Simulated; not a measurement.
# MoNH (septet): PBE, BLYP, r2SCAN, B97M-V, PBE0, B3LYP over vertical spin and charge gaps, def2-QZVPP

How well do these functionals follow the top wave-function level for MoNH (septet) over vertical spin and charge gaps?

Computed with an electronic-structure code, Gaussian basis. Level: def2-QZVPP, all electrons in the functionals.

To be run: PBE, BLYP, r2SCAN, B97M-V, PBE0, B3LYP, at charge 0, septet; charge 0, quintet; charge 0, nonet; charge 1, sextet; charge 1, octet.

### Step 1. The geometry

The geometry is a PBE0/def2-TZVP stationary point (not a proven minimum). No spin-orbit coupling is included. Elements past krypton take def2 core potentials.

3 atoms, charge 0, spin multiplicity 7.

Atoms are counted from 1 here; the program's logs count them from 0.

Bond lengths: Mo1–N2 2.057 Å, N2–H3 1.028 Å. Angles: Mo1–N2–H3 115.2°.

Coordinates:

| atom | x (Å) | y (Å) | z (Å) |
| --- | --- | --- | --- |
| Mo1 | 0.0000 | 0.0108 | 0.2823 |
| N2 | 0.0000 | -0.1292 | -1.7704 |
| H3 | 0.0000 | 0.7698 | -2.2699 |

No dispersion term is added; B97M-V holds VV10 nonlocal correlation. B3LYP takes the VWN-RPA correlation.

The geometry shown and the zero of energy belong to the point charge 0, septet. The yardstick, UCCSD(T), and other wave-function levels (R restricted, U unrestricted, valence and pair active spaces) come from earlier runs.

### Step 2. PBE, charge 0, septet

The input, in.yaml:

```yaml
crystal:
  periodic: [false, false, false]
  atoms:
    - {symbol: Mo, position_ang: [0.000000, 0.010781, 0.282315]}
    - {symbol: N, position_ang: [0.000000, -0.129244, -1.770393]}
    - {symbol: H, position_ang: [0.000000, 0.769802, -2.269895]}
basis:
  gaussian: {orbitals: "def2-QZVPP.json"}
magnetization: {spin_polarized: true, initial_magnetization: 6}
hamiltonian: {xc: {name: PBE}}
output: {orbitals: {seedname: orbitals}}
```

On the command line:

```sh
> dft run in.yaml --threads 2 --pin off --events-out ev --progress --plain --max-ram 24576MiB --backend cuda --devices 0, --max-vram 18GiB
```

Log, shortened:

```text
Functional definition: PBE
  name "PBE"
  cite "Perdew, Burke & Ernzerhof, Phys. Rev. Lett. 77, 3865 (1996) doi:10.1103/PhysRevLett.77.3865"
  parent pbe
[...]
621 factors; their error is unknown
[...]
mean field -3357.48215597 eV, -123.3851934488 hartree, gradient 2.2e-5 eV, S^2 12.013039; 11 other end points of the search recorded, 0 dependent functions left out
reference -3357.48221023 eV, -123.3851954427 hartree; 14, 8 occupied and 154, 160 virtual orbitals, 621 factors
Total energy: -3357.48221023 eV, -123.3851954427 hartree
```

Run time: 16 s. Hardware: 1 × H100 (card shared with other runs) with 2 threads of AMD EPYC 7R13, shared host; peak host memory 0.8 GiB.

From the report: ⟨S²⟩ of the determinant 12.013 (pure septet: 12.00).

### Step 3. PBE, charge 0, quintet

in.yaml, as its differences from that of step 2:

```diff
@@ -8,3 +8,3 @@
   gaussian: {orbitals: "def2-QZVPP.json"}
-magnetization: {spin_polarized: true, initial_magnetization: 6}
+magnetization: {spin_polarized: true, initial_magnetization: 4}
 hamiltonian: {xc: {name: PBE}}
```

Same command.

Log, shortened:

```text
Functional definition: PBE
  name "PBE"
  cite "Perdew, Burke & Ernzerhof, Phys. Rev. Lett. 77, 3865 (1996) doi:10.1103/PhysRevLett.77.3865"
  parent pbe
[...]
621 factors; their error is unknown
[...]
mean field -3358.85028239 eV, -123.4354711674 hartree, gradient 7.5e-5 eV, S^2 6.314026; 10 other end points of the search recorded, 0 dependent functions left out
reference -3358.85033278 eV, -123.4354730190 hartree; 13, 9 occupied and 155, 159 virtual orbitals, 621 factors
Total energy: -3358.85033278 eV, -123.4354730190 hartree
```

Run time: 14 s. Hardware: 1 × H100 (card shared with other runs) with 2 threads of AMD EPYC 7R13, shared host; peak host memory 0.81 GiB.

From the report: ⟨S²⟩ of the determinant 6.314 (pure quintet: 6.00).

From charge 0, septet: -31.5 kcal/mol.

### Step 4. PBE, charge 0, nonet

in.yaml, as its differences from that of step 3:

```diff
@@ -8,3 +8,3 @@
   gaussian: {orbitals: "def2-QZVPP.json"}
-magnetization: {spin_polarized: true, initial_magnetization: 4}
+magnetization: {spin_polarized: true, initial_magnetization: 8}
 hamiltonian: {xc: {name: PBE}}
```

Launched as before.

Log, shortened:

```text
Functional definition: PBE
  name "PBE"
  cite "Perdew, Burke & Ernzerhof, Phys. Rev. Lett. 77, 3865 (1996) doi:10.1103/PhysRevLett.77.3865"
  parent pbe
[...]
621 factors; their error is unknown
[...]
mean field -3353.56271521 eV, -123.2411566577 hartree, gradient 4.9e-5 eV, S^2 20.004010; 5 other end points of the search recorded, 0 dependent functions left out
reference -3353.56276591 eV, -123.2411585207 hartree; 15, 7 occupied and 153, 161 virtual orbitals, 621 factors
Total energy: -3353.56276591 eV, -123.2411585207 hartree
```

It took 11 s on 1 × H100 (card shared with other runs) with 2 threads of AMD EPYC 7R13, shared host; peak host memory 0.8 GiB.

From the report: ⟨S²⟩ of the determinant 20.004 (pure nonet: 20.00).

From charge 0, septet: +90.4 kcal/mol.

### Step 5. PBE, charge 1, sextet

in.yaml, as its differences from that of step 4:

```diff
@@ -8,3 +8,4 @@
   gaussian: {orbitals: "def2-QZVPP.json"}
-magnetization: {spin_polarized: true, initial_magnetization: 8}
+total_charge: 1
+magnetization: {spin_polarized: true, initial_magnetization: 5}
 hamiltonian: {xc: {name: PBE}}
```

Launched as before.

Log, shortened:

```text
Functional definition: PBE
  name "PBE"
  cite "Perdew, Burke & Ernzerhof, Phys. Rev. Lett. 77, 3865 (1996) doi:10.1103/PhysRevLett.77.3865"
  parent pbe
[...]
621 factors; their error is unknown
[...]
mean field -3349.78732344 eV, -123.1024135689 hartree, gradient 3.5e-6 eV, S^2 8.803548; 14 other end points of the search recorded, 0 dependent functions left out
reference -3349.78736888 eV, -123.1024152388 hartree; 13, 8 occupied and 155, 160 virtual orbitals, 621 factors
Total energy: -3349.78736888 eV, -123.1024152388 hartree
```

Wall time 10 s (1 × H100 (card shared with other runs) with 2 threads of AMD EPYC 7R13, shared host); peak host memory 0.81 GiB.

From the report: ⟨S²⟩ of the determinant 8.804 (pure sextet: 8.75).

From charge 0, septet: +177.4 kcal/mol.

### Step 6. PBE, charge 1, octet

in.yaml, as its differences from that of step 5:

```diff
@@ -9,3 +9,3 @@
 total_charge: 1
-magnetization: {spin_polarized: true, initial_magnetization: 5}
+magnetization: {spin_polarized: true, initial_magnetization: 7}
 hamiltonian: {xc: {name: PBE}}
```

Launched as before.

Log, shortened:

```text
Functional definition: PBE
  name "PBE"
  cite "Perdew, Burke & Ernzerhof, Phys. Rev. Lett. 77, 3865 (1996) doi:10.1103/PhysRevLett.77.3865"
  parent pbe
[...]
621 factors; their error is unknown
[...]
mean field -3348.09080238 eV, -123.0400675701 hartree, gradient 8.5e-6 eV, S^2 15.754434; 0 other end points of the search recorded, 0 dependent functions left out
reference -3348.09085096 eV, -123.0400693553 hartree; 14, 7 occupied and 154, 161 virtual orbitals, 621 factors
Total energy: -3348.09085096 eV, -123.0400693553 hartree
```

Run time: 7.5 s. Hardware: 1 × H100 (card shared with other runs) with 2 threads of AMD EPYC 7R13, shared host; peak host memory 0.78 GiB.

From the report: ⟨S²⟩ of the determinant 15.754 (pure octet: 15.75).

From charge 0, septet: +216.6 kcal/mol.

### Step 7. BLYP, charge 0, septet

in.yaml, as its differences from that of step 6:

```diff
@@ -8,5 +8,3 @@
   gaussian: {orbitals: "def2-QZVPP.json"}
-total_charge: 1
-magnetization: {spin_polarized: true, initial_magnetization: 7}
-hamiltonian: {xc: {name: PBE}}
-output: {orbitals: {seedname: orbitals}}
+magnetization: {spin_polarized: true, initial_magnetization: 6}
+hamiltonian: {xc: {name: BLYP}}
```

Launched as before.

Log, shortened:

```text
Functional definition: BLYP
  name "BLYP"
  cite "Becke, Phys. Rev. A 38, 3098 (1988) doi:10.1103/PhysRevA.38.3098"
  cite "Lee, Yang & Parr, Phys. Rev. B 37, 785 (1988) doi:10.1103/PhysRevB.37.785"
[...]
621 factors; their error is unknown
[...]
mean field -3357.49513174 eV, -123.3856702997 hartree, gradient 1.2e-5 eV, S^2 12.007412; 11 other end points of the search recorded, 0 dependent functions left out
reference -3357.49541629 eV, -123.3856807565 hartree; 14, 8 occupied and 154, 160 virtual orbitals, 621 factors
Total energy: -3357.49541629 eV, -123.3856807565 hartree
```

Run time: 11 s. Hardware: 1 × H100 (card shared with other runs) with 2 threads of AMD EPYC 7R13, shared host; peak host memory 0.8 GiB.

From the report: ⟨S²⟩ of the determinant 12.007 (pure septet: 12.00).

### Step 8. BLYP, charge 0, quintet

in.yaml, as its differences from that of step 7:

```diff
@@ -8,3 +8,3 @@
   gaussian: {orbitals: "def2-QZVPP.json"}
-magnetization: {spin_polarized: true, initial_magnetization: 6}
+magnetization: {spin_polarized: true, initial_magnetization: 4}
 hamiltonian: {xc: {name: BLYP}}
```

Same command.

Log, shortened:

```text
Functional definition: BLYP
  name "BLYP"
  cite "Becke, Phys. Rev. A 38, 3098 (1988) doi:10.1103/PhysRevA.38.3098"
  cite "Lee, Yang & Parr, Phys. Rev. B 37, 785 (1988) doi:10.1103/PhysRevB.37.785"
[...]
621 factors; their error is unknown
[...]
mean field -3358.96934358 eV, -123.4398465855 hartree, gradient 3.7e-6 eV, S^2 6.228934; 8 other end points of the search recorded, 0 dependent functions left out
reference -3358.96962430 eV, -123.4398569017 hartree; 13, 9 occupied and 155, 159 virtual orbitals, 621 factors
Total energy: -3358.96962430 eV, -123.4398569017 hartree
```

It took 12 s on 1 × H100 (card shared with other runs) with 2 threads of AMD EPYC 7R13, shared host; peak host memory 0.79 GiB.

From the report: ⟨S²⟩ of the determinant 6.229 (pure quintet: 6.00).

From charge 0, septet: -34.0 kcal/mol.

### Step 9. BLYP, charge 0, nonet

in.yaml, as its differences from that of step 8:

```diff
@@ -8,3 +8,3 @@
   gaussian: {orbitals: "def2-QZVPP.json"}
-magnetization: {spin_polarized: true, initial_magnetization: 4}
+magnetization: {spin_polarized: true, initial_magnetization: 8}
 hamiltonian: {xc: {name: BLYP}}
```

Launched as before.

Log, shortened:

```text
Functional definition: BLYP
  name "BLYP"
  cite "Becke, Phys. Rev. A 38, 3098 (1988) doi:10.1103/PhysRevA.38.3098"
  cite "Lee, Yang & Parr, Phys. Rev. B 37, 785 (1988) doi:10.1103/PhysRevB.37.785"
[...]
621 factors; their error is unknown
[...]
mean field -3353.36115620 eV, -123.2337495004 hartree, gradient 2.6e-5 eV, S^2 20.003552; 5 other end points of the search recorded, 0 dependent functions left out
reference -3353.36144210 eV, -123.2337600070 hartree; 15, 7 occupied and 153, 161 virtual orbitals, 621 factors
Total energy: -3353.36144210 eV, -123.2337600070 hartree
```

Wall time 14 s (1 × H100 (card shared with other runs) with 2 threads of AMD EPYC 7R13, shared host); peak host memory 0.79 GiB.

From the report: ⟨S²⟩ of the determinant 20.004 (pure nonet: 20.00).

From charge 0, septet: +95.3 kcal/mol.

### Step 10. BLYP, charge 1, sextet

in.yaml, as its differences from that of step 9:

```diff
@@ -8,3 +8,4 @@
   gaussian: {orbitals: "def2-QZVPP.json"}
-magnetization: {spin_polarized: true, initial_magnetization: 8}
+total_charge: 1
+magnetization: {spin_polarized: true, initial_magnetization: 5}
 hamiltonian: {xc: {name: BLYP}}
```

Launched as before.

Log, shortened:

```text
Functional definition: BLYP
  name "BLYP"
  cite "Becke, Phys. Rev. A 38, 3098 (1988) doi:10.1103/PhysRevA.38.3098"
  cite "Lee, Yang & Parr, Phys. Rev. B 37, 785 (1988) doi:10.1103/PhysRevB.37.785"
[...]
621 factors; their error is unknown
[...]
mean field -3350.01047164 eV, -123.1106141141 hartree, gradient 3.8e-6 eV, S^2 8.781272; 14 other end points of the search recorded, 0 dependent functions left out
reference -3350.01074929 eV, -123.1106243176 hartree; 13, 8 occupied and 155, 160 virtual orbitals, 621 factors
Total energy: -3350.01074929 eV, -123.1106243176 hartree
```

Wall time 13 s (1 × H100 (card shared with other runs) with 2 threads of AMD EPYC 7R13, shared host); peak host memory 0.81 GiB.

From the report: ⟨S²⟩ of the determinant 8.781 (pure sextet: 8.75).

From charge 0, septet: +172.6 kcal/mol.

### Step 11. BLYP, charge 1, octet

in.yaml, as its differences from that of step 10:

```diff
@@ -9,3 +9,3 @@
 total_charge: 1
-magnetization: {spin_polarized: true, initial_magnetization: 5}
+magnetization: {spin_polarized: true, initial_magnetization: 7}
 hamiltonian: {xc: {name: BLYP}}
```

Launched as before.

Log, shortened:

```text
Functional definition: BLYP
  name "BLYP"
  cite "Becke, Phys. Rev. A 38, 3098 (1988) doi:10.1103/PhysRevA.38.3098"
  cite "Lee, Yang & Parr, Phys. Rev. B 37, 785 (1988) doi:10.1103/PhysRevB.37.785"
[...]
621 factors; their error is unknown
[...]
mean field -3348.10352299 eV, -123.0405350437 hartree, gradient 5.3e-5 eV, S^2 15.753767; 0 other end points of the search recorded, 0 dependent functions left out
reference -3348.10380035 eV, -123.0405452365 hartree; 14, 7 occupied and 154, 161 virtual orbitals, 621 factors
Total energy: -3348.10380035 eV, -123.0405452365 hartree
```

Run time: 9.5 s. Hardware: 1 × H100 (card shared with other runs) with 2 threads of AMD EPYC 7R13, shared host; peak host memory 0.78 GiB.

From the report: ⟨S²⟩ of the determinant 15.754 (pure octet: 15.75).

From charge 0, septet: +216.6 kcal/mol.

### Step 12. r2SCAN, charge 0, septet

in.yaml, as its differences from that of step 11:

```diff
@@ -8,4 +8,3 @@
   gaussian: {orbitals: "def2-QZVPP.json"}
-total_charge: 1
-magnetization: {spin_polarized: true, initial_magnetization: 7}
-hamiltonian: {xc: {name: BLYP}}
+magnetization: {spin_polarized: true, initial_magnetization: 6}
+hamiltonian: {xc: {name: r2SCAN}}
```

Same command.

Log, shortened:

```text
Functional definition: r2SCAN
  name "r2SCAN"
  cite "Furness, Kaplan, Ning, Perdew & Sun, J. Phys. Chem. Lett. 11, 8208 (2020) doi:10.1021/acs.jpclett.0c02405"
  cite "Furness, Kaplan, Ning, Perdew & Sun, J. Phys. Chem. Lett. 11, 9248 (2020) doi:10.1021/acs.jpclett.0c03077"
  parent r2scan
[...]
621 factors; their error is unknown
[...]
mean field -3359.15490233 eV, -123.4466657437 hartree, gradient 1.1e-5 eV, S^2 12.023916; 1 other end points of the search recorded, 0 dependent functions left out
reference -3359.15492529 eV, -123.4466665872 hartree; 14, 8 occupied and 154, 160 virtual orbitals, 621 factors
Total energy: -3359.15492529 eV, -123.4466665872 hartree
```

It took 12 s on 1 × H100 (card shared with other runs) with 2 threads of AMD EPYC 7R13, shared host; peak host memory 0.84 GiB.

From the report: ⟨S²⟩ of the determinant 12.024 (pure septet: 12.00).

### Step 13. r2SCAN, charge 0, quintet

in.yaml, as its differences from that of step 12:

```diff
@@ -8,3 +8,3 @@
   gaussian: {orbitals: "def2-QZVPP.json"}
-magnetization: {spin_polarized: true, initial_magnetization: 6}
+magnetization: {spin_polarized: true, initial_magnetization: 4}
 hamiltonian: {xc: {name: r2SCAN}}
```

Same command.

Log, shortened:

```text
Functional definition: r2SCAN
  name "r2SCAN"
  cite "Furness, Kaplan, Ning, Perdew & Sun, J. Phys. Chem. Lett. 11, 8208 (2020) doi:10.1021/acs.jpclett.0c02405"
  cite "Furness, Kaplan, Ning, Perdew & Sun, J. Phys. Chem. Lett. 11, 9248 (2020) doi:10.1021/acs.jpclett.0c03077"
  parent r2scan
[...]
621 factors; their error is unknown
[...]
mean field -3360.21543113 eV, -123.4856394580 hartree, gradient 4.9e-5 eV, S^2 6.573496; 11 other end points of the search recorded, 0 dependent functions left out
reference -3360.21545359 eV, -123.4856402837 hartree; 13, 9 occupied and 155, 159 virtual orbitals, 621 factors
Total energy: -3360.21545359 eV, -123.4856402837 hartree
```

Run time: 16 s. Hardware: 1 × H100 (card shared with other runs) with 2 threads of AMD EPYC 7R13, shared host; peak host memory 0.82 GiB.

From the report: ⟨S²⟩ of the determinant 6.573 (pure quintet: 6.00). The determinant of r2SCAN (⟨S²⟩ 6.57) is far from a pure spin state, so its energy mixes those of several spin states; that is harmless only where they are near-degenerate.

From charge 0, septet: -24.5 kcal/mol.

### Step 14. r2SCAN, charge 0, nonet

in.yaml, as its differences from that of step 13:

```diff
@@ -8,3 +8,3 @@
   gaussian: {orbitals: "def2-QZVPP.json"}
-magnetization: {spin_polarized: true, initial_magnetization: 4}
+magnetization: {spin_polarized: true, initial_magnetization: 8}
 hamiltonian: {xc: {name: r2SCAN}}
```

Launched as before.

Log, shortened:

```text
Functional definition: r2SCAN
  name "r2SCAN"
  cite "Furness, Kaplan, Ning, Perdew & Sun, J. Phys. Chem. Lett. 11, 8208 (2020) doi:10.1021/acs.jpclett.0c02405"
  cite "Furness, Kaplan, Ning, Perdew & Sun, J. Phys. Chem. Lett. 11, 9248 (2020) doi:10.1021/acs.jpclett.0c03077"
  parent r2scan
[...]
621 factors; their error is unknown
[...]
mean field -3355.51103880 eV, -123.3127562287 hartree, gradient 4.1e-5 eV, S^2 20.007977; 5 other end points of the search recorded, 0 dependent functions left out
reference -3355.51106541 eV, -123.3127572068 hartree; 15, 7 occupied and 153, 161 virtual orbitals, 621 factors
Total energy: -3355.51106541 eV, -123.3127572068 hartree
```

Run time: 18 s. Hardware: 1 × H100 (card shared with other runs) with 2 threads of AMD EPYC 7R13, shared host; peak host memory 0.82 GiB.

From the report: ⟨S²⟩ of the determinant 20.008 (pure nonet: 20.00).

From charge 0, septet: +84.0 kcal/mol.

### Step 15. r2SCAN, charge 1, sextet

in.yaml, as its differences from that of step 14:

```diff
@@ -8,3 +8,4 @@
   gaussian: {orbitals: "def2-QZVPP.json"}
-magnetization: {spin_polarized: true, initial_magnetization: 8}
+total_charge: 1
+magnetization: {spin_polarized: true, initial_magnetization: 5}
 hamiltonian: {xc: {name: r2SCAN}}
```

The command is unchanged.

Log, shortened:

```text
Functional definition: r2SCAN
  name "r2SCAN"
  cite "Furness, Kaplan, Ning, Perdew & Sun, J. Phys. Chem. Lett. 11, 8208 (2020) doi:10.1021/acs.jpclett.0c02405"
  cite "Furness, Kaplan, Ning, Perdew & Sun, J. Phys. Chem. Lett. 11, 9248 (2020) doi:10.1021/acs.jpclett.0c03077"
  parent r2scan
[...]
621 factors; their error is unknown
[...]
mean field -3351.34099361 eV, -123.1595098945 hartree, gradient 8.5e-6 eV, S^2 8.874957; 14 other end points of the search recorded, 0 dependent functions left out
reference -3351.34101082 eV, -123.1595105272 hartree; 13, 8 occupied and 155, 160 virtual orbitals, 621 factors
Total energy: -3351.34101082 eV, -123.1595105272 hartree
```

Wall time 15 s (1 × H100 (card shared with other runs) with 2 threads of AMD EPYC 7R13, shared host); peak host memory 0.85 GiB.

From the report: ⟨S²⟩ of the determinant 8.875 (pure sextet: 8.75).

From charge 0, septet: +180.2 kcal/mol.

### Step 16. r2SCAN, charge 1, octet

in.yaml, as its differences from that of step 15:

```diff
@@ -9,3 +9,3 @@
 total_charge: 1
-magnetization: {spin_polarized: true, initial_magnetization: 5}
+magnetization: {spin_polarized: true, initial_magnetization: 7}
 hamiltonian: {xc: {name: r2SCAN}}
```

The command is unchanged.

Log, shortened:

```text
Functional definition: r2SCAN
  name "r2SCAN"
  cite "Furness, Kaplan, Ning, Perdew & Sun, J. Phys. Chem. Lett. 11, 8208 (2020) doi:10.1021/acs.jpclett.0c02405"
  cite "Furness, Kaplan, Ning, Perdew & Sun, J. Phys. Chem. Lett. 11, 9248 (2020) doi:10.1021/acs.jpclett.0c03077"
  parent r2scan
[...]
621 factors; their error is unknown
[...]
mean field -3350.04053996 eV, -123.1117191045 hartree, gradient 6.9e-5 eV, S^2 15.758304; 0 other end points of the search recorded, 0 dependent functions left out
reference -3350.04055745 eV, -123.1117197471 hartree; 14, 7 occupied and 154, 161 virtual orbitals, 621 factors
Total energy: -3350.04055745 eV, -123.1117197471 hartree
```

It took 10 s on 1 × H100 (card shared with other runs) with 2 threads of AMD EPYC 7R13, shared host; peak host memory 0.82 GiB.

From the report: ⟨S²⟩ of the determinant 15.758 (pure octet: 15.75).

From charge 0, septet: +210.2 kcal/mol.

### Step 17. B97M-V, charge 0, septet

in.yaml, as its differences from that of step 16:

```diff
@@ -8,4 +8,3 @@
   gaussian: {orbitals: "def2-QZVPP.json"}
-total_charge: 1
-magnetization: {spin_polarized: true, initial_magnetization: 7}
-hamiltonian: {xc: {name: r2SCAN}}
+magnetization: {spin_polarized: true, initial_magnetization: 6}
+hamiltonian: {xc: {name: B97M-V}}
```

Launched as before.

Log, shortened:

```text
Functional definition: B97M-V
  name "B97M-V"
  cite "Mardirossian & Head-Gordon, J. Chem. Phys. 142, 074111 (2015) doi:10.1063/1.4907719"
  cite "Becke, J. Chem. Phys. 107, 8554 (1997) doi:10.1063/1.475007"
  cite "Vydrov & Van Voorhis, J. Chem. Phys. 133, 244103 (2010) doi:10.1063/1.3521275"
  # Of w^i u^j: cxij and so on, Table III.
[...]
  gx(w, u) = cx00 + cx01*u + cx02*u^2 + (cx10 + cx11*u)*w
[...]
  gos(w, u) = cos00 + cos01*u + cos03*u^3 + cos10*w + cos32*w^3*u^2
[...]
      + integral(e_c_pw_mod_opposite_spin*gos(b97_w_opposite, b97_u_opposite)) + vv10(b, c)
621 factors; their error is unknown
[...]
mean field -3358.69657874 eV, -123.4298226625 hartree, gradient 1.6e-5 eV, S^2 12.024645; 4 other end points of the search recorded, 0 dependent functions left out
reference -3358.69665645 eV, -123.4298255181 hartree; 14, 8 occupied and 154, 160 virtual orbitals, 621 factors
Total energy: -3358.69665645 eV, -123.4298255181 hartree
```

It took 15 s on 1 × H100 (card shared with other runs) with 2 threads of AMD EPYC 7R13, shared host; peak host memory 0.93 GiB.

From the report: ⟨S²⟩ of the determinant 12.025 (pure septet: 12.00).

### Step 18. B97M-V, charge 0, quintet

in.yaml, as its differences from that of step 17:

```diff
@@ -8,3 +8,3 @@
   gaussian: {orbitals: "def2-QZVPP.json"}
-magnetization: {spin_polarized: true, initial_magnetization: 6}
+magnetization: {spin_polarized: true, initial_magnetization: 4}
 hamiltonian: {xc: {name: B97M-V}}
```

Launched as before.

Log, shortened:

```text
Functional definition: B97M-V
  name "B97M-V"
  cite "Mardirossian & Head-Gordon, J. Chem. Phys. 142, 074111 (2015) doi:10.1063/1.4907719"
  cite "Becke, J. Chem. Phys. 107, 8554 (1997) doi:10.1063/1.475007"
  cite "Vydrov & Van Voorhis, J. Chem. Phys. 133, 244103 (2010) doi:10.1063/1.3521275"
  # Of w^i u^j: cxij and so on, Table III.
[...]
  gx(w, u) = cx00 + cx01*u + cx02*u^2 + (cx10 + cx11*u)*w
[...]
  gos(w, u) = cos00 + cos01*u + cos03*u^3 + cos10*w + cos32*w^3*u^2
[...]
      + integral(e_c_pw_mod_opposite_spin*gos(b97_w_opposite, b97_u_opposite)) + vv10(b, c)
621 factors; their error is unknown
[...]
mean field -3359.76468705 eV, -123.4690749188 hartree, gradient 8.6e-5 eV, S^2 6.564753; 11 other end points of the search recorded, 0 dependent functions left out
reference -3359.76476006 eV, -123.4690776018 hartree; 13, 9 occupied and 155, 159 virtual orbitals, 621 factors
Total energy: -3359.76476006 eV, -123.4690776018 hartree
```

Wall time 19 s (1 × H100 (card shared with other runs) with 2 threads of AMD EPYC 7R13, shared host); peak host memory 0.9 GiB.

From the report: ⟨S²⟩ of the determinant 6.565 (pure quintet: 6.00). The determinant of B97M-V (⟨S²⟩ 6.56) is far from a pure spin state, so its energy mixes those of several spin states; that is harmless only where they are near-degenerate.

From charge 0, septet: -24.6 kcal/mol.

(Part 1 of 2 ends here.)
